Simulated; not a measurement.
# Lu2Au: one candidate of a structure search, part 2 of 3

Where does this trial cell of Lu2Au go when cell and atoms are let free?

DFT PBE, scalar-relativistic, plane waves, PAW. Earlier steps stand in the parts before.

## Step 3: A loose first relaxation

Contents of input.yaml:

```yaml
crystal:
  lattice:
    - [5.44305296, 0.0, 0.0]
    - [-2.72152648, 4.71382214, 0.0]
    - [0.0, 0.0, 3.40482981]
  atoms:
    - { symbol: Lu, position: [0.66666667, 0.33333333, 0.0] }
    - { symbol: Lu, position: [0.33333333, 0.66666667, 0.0] }
    - { symbol: Au, position: [0.0, 0.0, 0.5] }
basis:
  ecutwfc: 420
kpoints:
  mp_grid: { grid: [6, 6, 6] }
hamiltonian:
  xc: pbe
scf:
  occupations: { method: gaussian, width: 0.1 }
  lower_state_search: "off"
output:
  forces: true
  stress: true
  eigenvalues: true
relax:
  adjacent_minimum: "off"
  f_tol: 0.04
  max_steps: 70
  cell: { stress_tol: 0.4 }
```

Launch:

```console
$ dft run input.yaml --threads 1 --pin off --max-ram 2560MiB --backend cpu --events-out ev --progress --plain --runs-dir out
```

Standard output:

```text
Warning: RAYON_NUM_THREADS=1 ignored (pool sized by the plan → 1); use --threads N
Engine: dft, aarch64-unknown-linux-gnu
Pseudopotentials: kind: paw
Pseudopotential: Lu, paw, valence charge 25, recommended cutoff 420 eV (normal), Lu.paw
Pseudopotential: Au, paw, valence charge 19, recommended cutoff 420 eV (normal), Au.paw
Functional definition: PBE
  parameter kappa = 0.804
  parameter beta = 0.06672455060314922
  exchange = pbe_x(kappa = kappa, mu = beta*pi^2/3)
  correlation = pbe_c(beta = beta)
Crystal: 3 atoms, lattice volume = 87.360 Å³
Basis set: ecut = 420 eV, 1721 PW (Γ), exchange–correlation on 80×80×48 points (8 copies of the dense FFT grid, shifted against one another)
Bands: 42, of which v1, the nominal top of the filled ones, is band 35 counted from 1 (34 counted from 0)
Symmetry: 24 space group operations
Space group: P6/mmm (ITA 191), of the structure as read, at distance tolerance 4.4e-5 Å
k-points: 28 of 216
Non-local potential: Lu, projectors of the file, l = 0: 3, l = 1: 2, l = 2: 2, l = 3: 3
Non-local potential: Au, projectors of the file, l = 0: 3, l = 1: 2, l = 2: 2, l = 3: 1
PAW form: soft (Blöchl's): semilocal exchange-correlation on the pseudo side does not see the compensation charge
PAW one-centre angular grid: Lu, 590 points (default); XC on 64 Gauss nodes
PAW one-centre angular grid: Au, 590 points (default); XC on 64 Gauss nodes
Initial density: superposition of atomic densities (neutral atoms: chi_scale 0, normalization atom), corrected by the library's trained network
Initial wavefunctions: pseudopotential atomic-orbital guess
Functional: x = pbe(κ = 0.804, μ = 0.2195149727645171), c = pbe(β = 0.06672455060314922)
SCF iter   1: F=—  HF=-42613.483585 eV  |F-HF|=—  |Δ(HF+E_count)|=         —  Δρ=3.75e-3  dr2=1.16e-2  ethr=1.77e-3  ⟨swp⟩=5.1  Hψ=5228  notcnv=0
preconditioner: auto → Kerker (q_TF=auto, 2.623 Å⁻¹)  [metal: Δε(μ)=0.036 eV  Ē_g=11.609 eV  σ=0.100 eV  W_gap=0.20  n_scr=26 (ndim 8)  ℏωp=30.0 eV  f_vac=0.000  D(μ)=4.53/eV (n_scr^D=44)]
SCF iter   2: F=—  HF=-42613.481253 eV  |F-HF|=—  |Δ(HF+E_count)|=   2.33e-3  Δρ=1.96e-3  dr2=2.88e-3  ethr=1.68e-5  ⟨swp⟩=2.1  Hψ=2421  notcnv=0
SCF iter   3: F=—  HF=-42613.481443 eV  |F-HF|=—  |Δ(HF+E_count)|=   1.91e-4  Δρ=1.00e-3  dr2=9.38e-4  ethr=4.17e-6  ⟨swp⟩=2.8  Hψ=2426  notcnv=0
SCF iter   4: F=—  HF=-42613.480826 eV  |F-HF|=—  |Δ(HF+E_count)|=   6.17e-4  Δρ=4.89e-4  dr2=2.26e-4  ethr=1.36e-6  ⟨swp⟩=3.1  Hψ=2464  notcnv=0
SCF iter   5: F=—  HF=-42613.480846 eV  |F-HF|=—  |Δ(HF+E_count)|=   2.05e-5  Δρ=1.65e-4  dr2=2.94e-5  ethr=3.28e-7  ⟨swp⟩=2.0  Hψ=2059  notcnv=0
SCF iter   6: F=—  HF=-42613.480840 eV  |F-HF|=—  |Δ(HF+E_count)|=   6.42e-6  Δρ=6.36e-5  dr2=4.85e-6  ethr=4.27e-8  ⟨swp⟩=2.0  Hψ=1933  notcnv=0
SCF iter   7: F=—  HF=-42613.480840 eV  |F-HF|=—  |Δ(HF+E_count)|=   2.74e-7  Δρ=1.98e-5  dr2=4.03e-7  ethr=7.03e-9  ⟨swp⟩=2.3  Hψ=2161  notcnv=0
SCF iter   8: F=-42613.480839 eV  HF=-42613.480839 eV  |F-HF|=6.41e-8  |Δ(HF+E_count)|=   1.32e-7  Δρ=9.71e-6  dr2=9.09e-8  ethr=1.45e-10  ⟨swp⟩=11.9  Hψ=7310  notcnv=0
SCF 1 converged in 8 iterations: F = -42613.480839 eV  dr2 = 9.09e-8
relax step   1: F+E_penalty+E_count = -42613.48083931 eV  Δ(F+E_penalty+E_count) = +0.000e0 eV  max|allowed force component| = 4.626e-17 eV/Å  Δτ_max = 0.0000 Å  P = -8.623 GPa  Ω = 87.360 Å³  (8 SCF iters, dr2 threshold 1.00e-7 eV, accepted)
Crystal: 3 atoms, lattice volume = 78.205 Å³
Basis set: ecut = 420 eV, 1529 PW (Γ), exchange–correlation on 80×80×48 points (8 copies of the dense FFT grid, shifted against one another)
Initial density: handed on by an earlier stage of this run
Initial wavefunctions: those handed on with the density
iter 1 solved again at ethr=2.60e-3 eV; its pass at ethr=3.10e-3 eV (dr2=1.79e0 eV) is discarded
SCF iter   1: F=—  HF=-42614.259509 eV  |F-HF|=—  |Δ(HF+E_count)|=         —  Δρ=2.92e-2  dr2=1.80e0  ethr=2.60e-3  ⟨swp⟩=2.0  Hψ=8042  notcnv=0
preconditioner: auto → Kerker (q_TF=auto, 2.672 Å⁻¹)  [metal: Δε(μ)=0.052 eV  Ē_g=11.774 eV  σ=0.100 eV  W_gap=0.27  n_scr=26 (ndim 8)  ℏωp=31.7 eV  f_vac=0.000  D(μ)=4.81/eV (n_scr^D=44)]
SCF iter   2: F=—  HF=-42613.982901 eV  |F-HF|=—  |Δ(HF+E_count)|=   2.77e-1  Δρ=8.17e-3  dr2=1.59e-1  ethr=2.60e-3  ⟨swp⟩=3.0  Hψ=1726  notcnv=0
SCF iter   3: F=—  HF=-42613.963013 eV  |F-HF|=—  |Δ(HF+E_count)|=   1.99e-2  Δρ=4.96e-3  dr2=3.77e-2  ethr=2.30e-4  ⟨swp⟩=2.0  Hψ=1900  notcnv=0  defer=8
SCF iter   4: F=—  HF=-42613.961690 eV  |F-HF|=—  |Δ(HF+E_count)|=   1.32e-3  Δρ=3.18e-3  dr2=7.58e-3  ethr=5.47e-5  ⟨swp⟩=3.2  Hψ=2629  notcnv=0  defer=8
SCF iter   5: F=—  HF=-42613.954429 eV  |F-HF|=—  |Δ(HF+E_count)|=   7.26e-3  Δρ=8.60e-4  dr2=8.70e-4  ethr=1.10e-5  ⟨swp⟩=3.1  Hψ=2848  notcnv=0  defer=36
SCF iter   6: F=—  HF=-42613.954181 eV  |F-HF|=—  |Δ(HF+E_count)|=   2.48e-4  Δρ=5.25e-4  dr2=2.70e-4  ethr=1.26e-6  ⟨swp⟩=3.6  Hψ=2928  notcnv=0  defer=36
SCF iter   7: F=—  HF=-42613.954097 eV  |F-HF|=—  |Δ(HF+E_count)|=   8.35e-5  Δρ=1.74e-4  dr2=2.97e-5  ethr=3.91e-7  ⟨swp⟩=2.0  Hψ=1810  notcnv=0  defer=36
SCF iter   8: F=—  HF=-42613.954091 eV  |F-HF|=—  |Δ(HF+E_count)|=   6.03e-6  Δρ=6.94e-5  dr2=2.33e-6  ethr=4.30e-8  ⟨swp⟩=3.5  Hψ=2758  notcnv=0  defer=36
SCF iter   9: F=—  HF=-42613.954092 eV  |F-HF|=—  |Δ(HF+E_count)|=   2.57e-7  Δρ=4.77e-5  dr2=1.07e-6  ethr=3.37e-9  ⟨swp⟩=2.2  Hψ=1874  notcnv=0  defer=36
SCF iter  10: F=-42613.954091 eV  HF=-42613.954091 eV  |F-HF|=1.08e-7  |Δ(HF+E_count)|=   4.43e-7  Δρ=1.00e-5  dr2=5.51e-8  ethr=4.35e-10  ⟨swp⟩=12.8  Hψ=8473  notcnv=0
SCF 2 converged in 10 iterations: F = -42613.954091 eV  dr2 = 5.51e-8
relax step   2: F+E_penalty+E_count = -42613.95409116 eV  Δ(F+E_penalty+E_count) = -4.733e-1 eV  max|allowed force component| = 1.380e-16 eV/Å  Δτ_max = 0.0000 Å  P = -6.518 GPa  Ω = 78.205 Å³  energy of the carried Pulay correction = +2.356e-3 eV  (10 SCF iters, dr2 threshold 3.00e-7 eV, accepted)
Crystal: 3 atoms, lattice volume = 70.175 Å³
Basis set: ecut = 420 eV, 1361 PW (Γ), exchange–correlation on 80×80×48 points (8 copies of the dense FFT grid, shifted against one another)
iter 1 solved again at ethr=2.98e-3 eV; its pass at ethr=3.10e-3 eV (dr2=2.06e0 eV) is discarded
SCF iter   1: F=—  HF=-42614.512322 eV  |F-HF|=—  |Δ(HF+E_count)|=         —  Δρ=3.31e-2  dr2=2.06e0  ethr=2.98e-3  ⟨swp⟩=1.0  Hψ=7024  notcnv=0
preconditioner: auto → Kerker (q_TF=auto, 2.721 Å⁻¹)  [metal: Δε(μ)=0.043 eV  Ē_g=11.983 eV  σ=0.100 eV  W_gap=0.23  n_scr=26 (ndim 8)  ℏωp=33.5 eV  f_vac=0.000  D(μ)=4.87/eV (n_scr^D=56)]
SCF iter   2: F=—  HF=-42614.329628 eV  |F-HF|=—  |Δ(HF+E_count)|=   1.83e-1  Δρ=1.81e-2  dr2=7.07e-1  ethr=2.98e-3  ⟨swp⟩=2.1  Hψ=1481  notcnv=0
SCF iter   3: F=—  HF=-42614.303025 eV  |F-HF|=—  |Δ(HF+E_count)|=   2.66e-2  Δρ=1.19e-2  dr2=2.50e-1  ethr=1.02e-3  ⟨swp⟩=3.0  Hψ=2580  notcnv=0  defer=49
SCF iter   4: F=—  HF=-42614.198375 eV  |F-HF|=—  |Δ(HF+E_count)|=   1.05e-1  Δρ=4.93e-3  dr2=5.31e-2  ethr=3.63e-4  ⟨swp⟩=2.9  Hψ=2022  notcnv=0  defer=49
SCF iter   5: F=—  HF=-42614.190509 eV  |F-HF|=—  |Δ(HF+E_count)|=   7.87e-3  Δρ=3.85e-3  dr2=7.39e-3  ethr=7.69e-5  ⟨swp⟩=2.9  Hψ=2475  notcnv=0  defer=52
SCF iter   6: F=—  HF=-42614.187936 eV  |F-HF|=—  |Δ(HF+E_count)|=   2.57e-3  Δρ=1.07e-3  dr2=1.05e-3  ethr=1.07e-5  ⟨swp⟩=3.0  Hψ=2324  notcnv=0  defer=52
SCF iter   7: F=—  HF=-42614.187123 eV  |F-HF|=—  |Δ(HF+E_count)|=   8.13e-4  Δρ=7.21e-4  dr2=4.84e-4  ethr=1.53e-6  ⟨swp⟩=2.0  Hψ=1985  notcnv=0  defer=50
SCF iter   8: F=—  HF=-42614.186870 eV  |F-HF|=—  |Δ(HF+E_count)|=   2.53e-4  Δρ=2.93e-4  dr2=7.29e-5  ethr=7.02e-7  ⟨swp⟩=2.1  Hψ=1845  notcnv=0  defer=50
SCF iter   9: F=—  HF=-42614.186826 eV  |F-HF|=—  |Δ(HF+E_count)|=   4.37e-5  Δρ=2.39e-5  dr2=9.43e-7  ethr=1.06e-7  ⟨swp⟩=2.1  Hψ=2059  notcnv=0  defer=50
SCF iter  10: F=-42614.186825 eV  HF=-42614.186825 eV  |F-HF|=2.97e-8  |Δ(HF+E_count)|=   1.06e-6  Δρ=7.30e-6  dr2=2.69e-8  ethr=4.35e-10  ⟨swp⟩=13.6  Hψ=7959  notcnv=0
SCF 3 converged in 10 iterations: F = -42614.186825 eV  dr2 = 2.69e-8
relax step   3: F+E_penalty+E_count = -42614.18682511 eV  Δ(F+E_penalty+E_count) = -2.327e-1 eV  max|allowed force component| = 1.850e-16 eV/Å  Δτ_max = 0.0000 Å  P = -1.759 GPa  Ω = 70.175 Å³  energy of the carried Pulay correction = +4.649e-3 eV  (10 SCF iters, dr2 threshold 3.00e-7 eV, accepted)
Crystal: 3 atoms, lattice volume = 67.182 Å³
Basis set: ecut = 420 eV, 1301 PW (Γ), exchange–correlation on 80×80×48 points (8 copies of the dense FFT grid, shifted against one another)
iter 1 solved again at ethr=3.85e-4 eV; its pass at ethr=3.10e-3 eV (dr2=2.66e-1 eV) is discarded
SCF iter   1: F=—  HF=-42614.253719 eV  |F-HF|=—  |Δ(HF+E_count)|=         —  Δρ=1.28e-2  dr2=2.66e-1  ethr=3.85e-4  ⟨swp⟩=1.6  Hψ=6623  notcnv=0
preconditioner: auto → Resta (q_TF=auto, 2.740 Å⁻¹)  ε∞=9.0  [insulator: Δε(μ)=0.132 eV  Ē_g=12.106 eV  σ=0.100 eV  W_gap=0.63  n_scr=26 (ndim 8)  ℏωp=34.2 eV  f_vac=0.000  D(μ)=1.63/eV (n_scr^D=8)  ε∞_Penn≈9.0]
SCF iter   2: F=—  HF=-42614.203154 eV  |F-HF|=—  |Δ(HF+E_count)|=   5.06e-2  Δρ=3.47e-3  dr2=1.05e-2  ethr=3.85e-4  ⟨swp⟩=2.7  Hψ=1942  notcnv=0
SCF iter   3: F=—  HF=-42614.200786 eV  |F-HF|=—  |Δ(HF+E_count)|=   2.37e-3  Δρ=1.93e-3  dr2=2.83e-3  ethr=1.51e-5  ⟨swp⟩=1.8  Hψ=1830  notcnv=0
SCF iter   4: F=—  HF=-42614.200248 eV  |F-HF|=—  |Δ(HF+E_count)|=   5.38e-4  Δρ=5.53e-4  dr2=1.26e-4  ethr=4.10e-6  ⟨swp⟩=2.1  Hψ=2098  notcnv=0
SCF iter   5: F=—  HF=-42614.200174 eV  |F-HF|=—  |Δ(HF+E_count)|=   7.42e-5  Δρ=1.66e-4  dr2=1.20e-5  ethr=1.83e-7  ⟨swp⟩=3.1  Hψ=2488  notcnv=0
SCF iter   6: F=—  HF=-42614.200156 eV  |F-HF|=—  |Δ(HF+E_count)|=   1.75e-5  Δρ=1.04e-4  dr2=5.93e-6  ethr=1.74e-8  ⟨swp⟩=3.7  Hψ=2911  notcnv=0
SCF iter   7: F=—  HF=-42614.200154 eV  |F-HF|=—  |Δ(HF+E_count)|=   1.84e-6  Δρ=3.50e-5  dr2=6.03e-7  ethr=8.60e-9  ⟨swp⟩=2.0  Hψ=1781  notcnv=0
SCF iter   8: F=-42614.200154 eV  HF=-42614.200154 eV  |F-HF|=2.77e-8  |Δ(HF+E_count)|=   9.12e-9  Δρ=8.50e-6  dr2=4.33e-8  ethr=4.35e-10  ⟨swp⟩=11.1  Hψ=6808  notcnv=0
SCF 4 converged in 8 iterations: F = -42614.200154 eV  dr2 = 4.33e-8
relax step   4: F+E_penalty+E_count = -42614.20015429 eV  Δ(F+E_penalty+E_count) = -1.333e-2 eV  max|allowed force component| = 1.480e-16 eV/Å  Δτ_max = 0.0000 Å  P = +0.605 GPa  Ω = 67.182 Å³  energy of the carried Pulay correction = +5.562e-3 eV  (8 SCF iters, dr2 threshold 3.00e-7 eV, accepted)
Crystal: 3 atoms, lattice volume = 67.931 Å³
iter 1 solved again at ethr=2.38e-5 eV; its pass at ethr=3.10e-3 eV (dr2=1.64e-2 eV) is discarded
SCF iter   1: F=—  HF=-42614.205842 eV  |F-HF|=—  |Δ(HF+E_count)|=         —  Δρ=3.31e-3  dr2=1.70e-2  ethr=2.38e-5  ⟨swp⟩=1.8  Hψ=6094  notcnv=0
preconditioner: auto → Kerker (q_TF=auto, 2.735 Å⁻¹)  [metal: Δε(μ)=0.031 eV  Ē_g=12.107 eV  σ=0.100 eV  W_gap=0.17  n_scr=26 (ndim 8)  ℏωp=34.0 eV  f_vac=0.000  D(μ)=2.03/eV (n_scr^D=8)]
SCF iter   2: F=—  HF=-42614.202736 eV  |F-HF|=—  |Δ(HF+E_count)|=   3.11e-3  Δρ=1.22e-3  dr2=2.60e-3  ethr=2.38e-5  ⟨swp⟩=2.1  Hψ=1454  notcnv=0
SCF iter   3: F=—  HF=-42614.202294 eV  |F-HF|=—  |Δ(HF+E_count)|=   4.42e-4  Δρ=6.29e-4  dr2=2.90e-4  ethr=3.77e-6  ⟨swp⟩=2.2  Hψ=1901  notcnv=0
SCF iter   4: F=—  HF=-42614.202263 eV  |F-HF|=—  |Δ(HF+E_count)|=   3.05e-5  Δρ=3.81e-4  dr2=1.64e-4  ethr=4.20e-7  ⟨swp⟩=3.5  Hψ=2722  notcnv=0
SCF iter   5: F=—  HF=-42614.202158 eV  |F-HF|=—  |Δ(HF+E_count)|=   1.05e-4  Δρ=1.00e-4  dr2=9.88e-6  ethr=2.37e-7  ⟨swp⟩=2.0  Hψ=2160  notcnv=0
SCF iter   6: F=—  HF=-42614.202157 eV  |F-HF|=—  |Δ(HF+E_count)|=   1.56e-6  Δρ=5.37e-5  dr2=1.84e-6  ethr=1.43e-8  ⟨swp⟩=2.4  Hψ=2150  notcnv=0
SCF iter   7: F=—  HF=-42614.202156 eV  |F-HF|=—  |Δ(HF+E_count)|=   3.17e-7  Δρ=1.84e-5  dr2=3.23e-7  ethr=2.67e-9  ⟨swp⟩=2.0  Hψ=2115  notcnv=0
SCF iter   8: F=-42614.202156 eV  HF=-42614.202156 eV  |F-HF|=5.43e-8  |Δ(HF+E_count)|=   8.67e-9  Δρ=6.48e-6  dr2=2.97e-8  ethr=4.35e-10  ⟨swp⟩=7.9  Hψ=6489  notcnv=0
SCF 5 converged in 8 iterations: F = -42614.202156 eV  dr2 = 2.97e-8
relax step   5: F+E_penalty+E_count = -42614.20215630 eV  Δ(F+E_penalty+E_count) = -2.002e-3 eV  max|allowed force component| = 6.014e-17 eV/Å  Δτ_max = 0.0000 Å  P = -0.018 GPa  Ω = 67.931 Å³  energy of the carried Pulay correction = +5.331e-3 eV  (8 SCF iters, dr2 threshold 3.00e-7 eV, accepted)
Basis set: ecut = 420 eV, 1301 PW (Γ), exchange–correlation on 72×72×48 points (8 copies of the dense FFT grid, shifted against one another)
Initial wavefunctions: pseudopotential atomic-orbital guess (no wavefunctions were taken with the density)
iter 1 solved again at ethr=2.73e-8 eV; its pass at ethr=3.10e-3 eV (dr2=1.88e-5 eV) is discarded
SCF iter   1: F=—  HF=-42614.199053 eV  |F-HF|=—  |Δ(HF+E_count)|=         —  Δρ=3.11e-4  dr2=9.88e-6  ethr=2.73e-8  ⟨swp⟩=5.3  Hψ=10742  notcnv=0
preconditioner: auto → Kerker (q_TF=auto, 2.735 Å⁻¹)  [metal: Δε(μ)=0.044 eV  Ē_g=12.102 eV  σ=0.100 eV  W_gap=0.24  n_scr=26 (ndim 8)  ℏωp=34.0 eV  f_vac=0.000  D(μ)=2.00/eV (n_scr^D=8)]
SCF iter   2: F=—  HF=-42614.199059 eV  |F-HF|=—  |Δ(HF+E_count)|=   5.74e-6  Δρ=1.89e-4  dr2=6.68e-6  ethr=1.43e-8  ⟨swp⟩=3.0  Hψ=2567  notcnv=0
SCF iter   3: F=—  HF=-42614.199055 eV  |F-HF|=—  |Δ(HF+E_count)|=   3.32e-6  Δρ=9.88e-5  dr2=1.05e-6  ethr=9.69e-9  ⟨swp⟩=3.2  Hψ=2526  notcnv=0
SCF iter   4: F=—  HF=-42614.199061 eV  |F-HF|=—  |Δ(HF+E_count)|=   6.08e-6  Δρ=1.47e-5  dr2=4.13e-8  ethr=1.52e-9  ⟨swp⟩=2.7  Hψ=2234  notcnv=0
SCF iter   5: F=—  HF=-42614.199061 eV  |F-HF|=—  |Δ(HF+E_count)|=   5.31e-8  Δρ=4.25e-6  dr2=3.79e-9  ethr=5.98e-11  ⟨swp⟩=2.7  Hψ=2425  notcnv=0
SCF iter   6: F=-42614.199061 eV  HF=-42614.199061 eV  |F-HF|=8.29e-10  |Δ(HF+E_count)|=   1.64e-8  Δρ=1.89e-6  dr2=1.39e-9  ethr=2.78e-12  ⟨swp⟩=9.3  Hψ=7540  notcnv=0
SCF 6 converged in 6 iterations: F = -42614.199061 eV  dr2 = 1.39e-9
relax step   6: F+E_penalty+E_count = -42614.19906148 eV  Δ(F+E_penalty+E_count) = +3.095e-3 eV  max|allowed force component| = 6.476e-17 eV/Å  Δτ_max = 0.0000 Å  P = -0.051 GPa  Ω = 67.931 Å³  stress off target by 1.28e-1 GPa  SCF on the basis re-selected at this cell (its energy is not comparable with the rows above)  (6 SCF iters)
basis re-selected at this cell: Δ(F+E_penalty+E_count) = +3.095e-3 eV, ΔP = -0.033 GPa vs the last step (what re-selecting the basis moved, of the pressure what is left beyond the Pulay correction that the steps carried, after the strain that the cell walked since its last selection, with what the two solves' SCF thresholds leave and, on support functions, any second-order correction that the steps lacked; it is no measure of the basis error at this ecutwfc). The dense FFT grid was sized anew with the basis: this SCF ran on 36×36×24 points, the steps before it on 40×40×24, so part of this shift can come from that change (see relax.cell in the input reference). This SCF's stress stands 1.28e-1 GPa from its target on what of the cell is left free (relax.cell.stress_tol is 4.00e-1 GPa) and its largest allowed force component is 6.48e-17 eV/Å (relax.f_tol is 4.00e-2 eV/Å): within both
SCF converged after 6 iterations
Free energy (F): -42614.199061 eV
Harris-Foulkes:  -42614.199061 eV  (|F-HF|=8.29e-10)
Internal energy: -42614.189046 eV  (E = F + TS)
E sigma→0 (E₀):  -42614.194054 eV
Entropy (-TS):   -0.010016 eV (-3.339 meV/atom)
Fermi energy:    17.192639 eV
--- Per-component energies (eV) ---
  E_band       = -124.902652
  E_kinetic    = 1443.236155
  E_local      = -14551.163061  (includes V_loc(G=0)·N_el)
  E_nonlocal   = 1224.846327
  E_hartree    = 6104.462931
  E_xc         = -666.269321
  E_vxc        = -794.374736  (∫ρ·V_xc dr)
  E_paw        = -24454.221115  (= ΣΔE_a)
  E_vpaw       = 343.629515  (= ΣTr[D̂ρ^β])
  E_aug_tail   = 0.001450  (compensation charges beyond the density's cutoff)
  E_ewald      = -11715.082412
  E_smearing   = -0.010016  (= −TS)
  E_closure    = -0.000000  (closes the sum)
  Σ components = -42614.199061   (vs F -42614.199061, Δ=0.00e0)
--- Forces (eV/Å), atoms counted from 1 ---
  atom   1  Lu    -0.00000000    -0.00000000     0.00000000
  atom   2  Lu     0.00000000     0.00000000     0.00000000
  atom   3  Au     0.00000000    -0.00000000     0.00000000
  max |Σ_I F_I| component: 1.39e-17 eV/Å
--- Stress (GPa, compression-positive) ---
       -0.127921       0.000000       0.000000
        0.000000      -0.127921      -0.000000
        0.000000      -0.000000       0.103104
  P = ⅓ Tr σ = -0.0509 GPa (-0.509 kbar)
--- Band table (eV; the first three rows and the last of 28) ---
  k-point 0: bands = ["-88.4836", "-39.8843", "-39.8843", "-39.8148", "-39.3406", "-39.2181", "-10.4654", "-10.4654", "-9.6969", "-9.6969", "-9.5852", "-9.4139", "9.7240", "11.7448", "11.8204", "11.8683", "11.8683", "11.9488", "11.9488", "11.9640", "11.9640", "11.9751", "11.9765", "11.9765", "11.9899", "11.9956", "12.0515", "12.0780", "12.9180", "12.9180", "13.7569", "13.7569", "16.3216", "16.3216", "16.7441", "17.0927", "18.5854", "18.5854", "20.4560", "21.2186", "21.2186", "23.7854"]
  k-point 1: bands = ["-88.4832", "-39.8832", "-39.8832", "-39.8289", "-39.3284", "-39.2067", "-10.4391", "-10.4391", "-9.8007", "-9.6779", "-9.6779", "-9.6072", "10.3524", "11.7824", "11.8226", "11.8850", "11.8850", "11.9372", "11.9540", "11.9540", "11.9554", "11.9554", "11.9789", "11.9789", "11.9906", "11.9958", "12.0110", "12.4922", "12.8773", "12.8773", "13.2564", "13.2564", "16.9788", "16.9788", "17.4589", "18.3452", "18.4296", "18.4296", "20.2968", "20.3194", "20.3194", "22.5121"]
  k-point 2: bands = ["-88.4824", "-39.8809", "-39.8809", "-39.8570", "-39.3040", "-39.1838", "-10.3861", "-10.3861", "-10.2095", "-9.9769", "-9.6395", "-9.6395", "11.7781", "11.8051", "11.8269", "11.9153", "11.9153", "11.9456", "11.9456", "11.9533", "11.9533", "11.9549", "11.9924", "11.9963", "11.9998", "11.9998", "12.0315", "12.5802", "12.5802", "12.7545", "12.7545", "13.4480", "17.6633", "17.7881", "17.7881", "18.0198", "18.0198", "19.8861", "19.8861", "21.0047", "21.0047", "21.2977"]
  k-point 27: bands = ["-88.4821", "-39.8797", "-39.8797", "-39.8704", "-39.2326", "-39.2326", "-10.4538", "-10.2790", "-10.2790", "-9.9975", "-9.9975", "-9.5145", "11.8407", "11.8407", "11.8600", "11.8611", "11.8611", "11.8998", "11.8998", "11.9448", "11.9448", "11.9696", "11.9844", "11.9844", "11.9991", "12.0402", "12.3964", "12.3964", "12.6859", "13.2306", "13.2306", "15.7496", "16.0506", "16.0949", "16.0949", "17.8918", "17.8918", "19.9212", "20.6146", "21.0861", "22.2884", "22.2884"]
--- Relaxed structure (5 steps of the walk, 5 accepted, 1 SCFs on fresh bases) ---
  F+E_penalty+E_count = -42614.19906148 eV   max|allowed force component| = 6.476e-17 eV/Å   (the final SCF, on the basis selected at the relaxed cell)
  cell:  # Å, volume = 67.9311 Å³
    - [5.066553722884729, 6.30010891942394e-34, 3.386308544190368e-33]
    - [-2.5332768614423644, 4.387764233656799, -2.1364586897251266e-33]
    - [2.709403009644425e-33, -3.202021738670684e-34, 3.055715969928971]
  atoms:
    - { symbol: Lu, position: [0.6666666666666666, 0.3333333333333333, 6.275140465991726e-35] }
    - { symbol: Lu, position: [0.3333333333333333, 0.6666666666666666, -9.280137308860989e-35] }
    - { symbol: Au, position: [2.5919355921832866e-34, -5.6745940381323926e-37, 0.5] }
```

Wall time 40 s (1 thread of Arm Neoverse V2, shared host); peak memory 0.41 GiB.

Relaxation path:

| step | E - E(step 1) (eV/cell) | largest force component (eV/Å) | pressure (GPa) | volume (Å³) |
| --- | --- | --- | --- | --- |
| 1 | 0.0000 | 0.0000 | -8.62 | 87.36 |
| 2 | -0.4733 | 0.0000 | -6.52 | 78.20 |
| 3 | -0.7060 | 0.0000 | -1.76 | 70.18 |
| 4 | -0.7193 | 0.0000 | 0.61 | 67.18 |
| 5 | -0.7213 | 0.0000 | -0.02 | 67.93 |
| 6 | -0.7182 | 0.0000 | -0.05 | 67.93 |

Step 1 is the start. Step 6 repeats the geometry before it on a plane-wave basis chosen anew for that cell, so its energy need not be comparable with the rows above.

|  | before | after | change |
| --- | --- | --- | --- |
| a (Å) | 5.443 | 5.067 | -6.9 % |
| b (Å) | 5.443 | 5.067 | -6.9 % |
| c (Å) | 3.405 | 3.056 | -10.3 % |
| volume (Å³/atom) | 29.12 | 22.64 | -22.2 % |
| shortest distance (Å) | 3.143 | 2.925 | -6.9 % |
| space group (0.01 Å) | P6/mmm | P6/mmm | same |

The run keeps the 24 symmetry operations of the start, so it could not have lowered the symmetry.

(Part 2 of 3 ends here.)
